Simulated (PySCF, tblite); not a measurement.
**AlCl₄−, a fragment of a glass network (monomer): NMR shifts, core binding energies and electronic excitations**

Wanted: the NMR shifts, core binding energies and electronic excitations for `[Cl][Al-]([Cl])([Cl])[Cl]`. It is drawn as: Al, Cl ends, S bridges.

Programs: tblite 0.8.0 and PySCF 2.14.0. All values are calculated, for the isolated system unless a continuum is named. Atoms count from 0, parts from 1.

## (1) The system as given

5 atoms, charge -1, multiplicity 1; geometry: distance geometry start.

## (2) Relaxing the cluster with GFN2-xTB

What the job is given:

```
{"job": {"kind": "relax", "xc": "GFN2-xTB", "basis": "xTB"}, "charge": -1, "multiplicity": 1}
Cl     2.898562    -1.216764    -1.745605
Al     0.950607    -0.858423    -0.700884
Cl     1.256033    -1.084895     1.499827
Cl     0.216927     1.177952    -1.155315
Cl    -0.540684    -2.393512    -1.372773
```

Level: GFN2-xTB geometry optimisation, gas phase.

On the command line:

```console
> OMP_NUM_THREADS=1 python cluster_run.py task.json out
```

The driver reads the jobs from task.json and runs them one after another.

**Question.** The jobs that follow are: PBE0-D3(BJ)/def2-SVP geometry optimisation, gas phase; GIAO PBE0/aug-pcSseg-2 NMR shielding, non-relativistic, gas phase; delta-SCF UKS SCAN, aug-pcX-2 on the ionised atom, aug-pcseg-1 elsewhere, spin-free X2C; TDDFT CAM-B3LYP/def2-SVPD, vertical, gas phase, core orbitals frozen in the response. Predict: point group; rotational constants (main isotopes); shieldings of Cl, Al (PBE0/aug-pcSseg-2, a mean where the table joins atoms); Cl2p binding energies, SCAN/aug-pcX-2; Al2p binding energies, SCAN/aug-pcX-2; lowest singlet (CAM-B3LYP/def2-SVPD); brightest single state of those computed; lowest triplet; vertical ionisation energy (ΔSCF).

The runs gave:

| quantity | value |
| --- | --- |
| point group | Td (approximate) |
| rotational constants (main isotopes) | 1.16, 1.16, 1.16 GHz |
| shieldings of Cl, Al (PBE0/aug-pcSseg-2, a mean where the table joins atoms) | Cl0 936.1, Al1 452.7 ppm |
| Cl2p binding energies, SCAN/aug-pcX-2 | Cl0 201.75 eV |
| Al2p binding energies, SCAN/aug-pcX-2 | Al1 77.46 eV |
| lowest singlet (CAM-B3LYP/def2-SVPD) | 7.07 eV (175 nm), f = 0.000 |
| brightest single state of those computed | state 6, 7.67 eV, f = 0.275 |
| lowest triplet | 6.93 eV |
| vertical ionisation energy (ΔSCF) | 6.73 eV |

**Reading.** The start of the PBE0/def2-SVP relaxation was shaken at random by about 0.01 Å, so part of the energy gained, and of the first lengths quoted, undoes that. The optimisation took 4 steps and gained 0.069 eV; among the close pairs (by a distance rule), Al1–Cl2 changed most, from 2.106 to 2.160 Å (PBE0/def2-SVP). No frequency check was run at this level, so the end point may be a saddle. At PBE0/aug-pcSseg-2: The widest tensor belongs to Cl0, Cl2, Cl3, Cl4: span 174 ppm, with a paramagnetic part of -212 ppm. The lowest singlet, at 7.07 eV, is HOMO→LUMO 0.83 and is dark; of the 6 states computed, the strongest absorption comes from states 4 to 6 together at 7.67 eV (the last computed, so partners may be missing). The lowest triplet lies 0.14 eV below the lowest singlet (triplets in Tamm-Dancoff, singlets in full TDDFT). In the gas-phase run even the lowest singlet lies above the computed detachment energy of this anion, so its states are not to be taken as bound. At CAM-B3LYP/def2-SVPD, all states lie near or above the ionisation energy, where they hang on the basis. ΔSCF puts the ionisation energy at 6.73 eV, 0.84 eV above −ε(HOMO).

**Sources of the measured values.**

Tetrachloroaluminate anion, $\mathrm{AlCl_4^-}$: measured distances and spectra

The structural data describe the anion intercalated in pyrolytic graphite electrodes, not the free ion. Fits to EXAFS at the Al and Cl K-edges give an Al–Cl bond length of $2.10$ Å at intermediate stages of charge, $2.09$ Å at full charge in the first cycle and $2.08$ Å at full charge in the fifth [1]. The corresponding Cl–Cl distances are $3.47$, $3.46$ and $3.44$ Å [1].

The contraction is no larger than the usual accuracy of EXAFS distances, a few hundredths of an ångström, and is weak evidence of a real change in the anion. The bonds are also somewhat short against those usual in crystalline tetrachloroaluminates. The Cl–Cl distances exceed those of a regular tetrahedron with the same bonds by about $0.04$ Å. Bending the angles at fixed bond length cannot raise their average, so the mismatch points to the accuracy of the fit. The distances are thus only a rough check on a calculation for the isolated anion, which may well give longer bonds.

In the same electrodes, XANES places the Al $1s \rightarrow 3p\,(t_2)$ peak at $1565.15$ eV and the Cl $1s \rightarrow 4p$ peak at $2825.73$ eV [1]. These absolute energies depend on the monochromator calibration, and serve better to identify transitions than to test a computed core-level energy.

Raman peaks at $127$ and $180\ \mathrm{cm^{-1}}$, from the chloride residue of a zincothermic reduction, are assigned to $\mathrm{AlCl_4^-}$ in the form of $\mathrm{ZnAl_2Cl_8}$ and $\mathrm{Al_2Cl_6}$ [2]. They lie near the free ion's bending modes, but are doubtful as its frequencies, since chlorine bridges to other metal atoms in such species.

Sources

[1] "The Behavior of the Intercalant AlCl_4 Anion during the Formation of Graphite Intercalation Compound: An X-ray Absorption Fine Structure Study" (2024, arXiv:2402.12873)
[2] "Metal‐Mediated Chlorine Transfer for Molten Salt‐Driven Thermodynamic Change on Silicon Production" (2024, doi:10.1002/advs.202412239)

Cost (inputs of 5 atoms): wall time, on one thread of Intel Xeon Platinum 8259CL. For example: PBE0-D3(BJ)/def2-SVP geometry optimisation in PySCF, 29 s; TDDFT CAM-B3LYP/def2-SVPD in PySCF, 32 s; PBE0/aug-pcSseg-2 NMR shielding in PySCF, 44 s. The times give a sense of scale, and aren't a controlled comparison. The hosts were shared, so the times are rough.
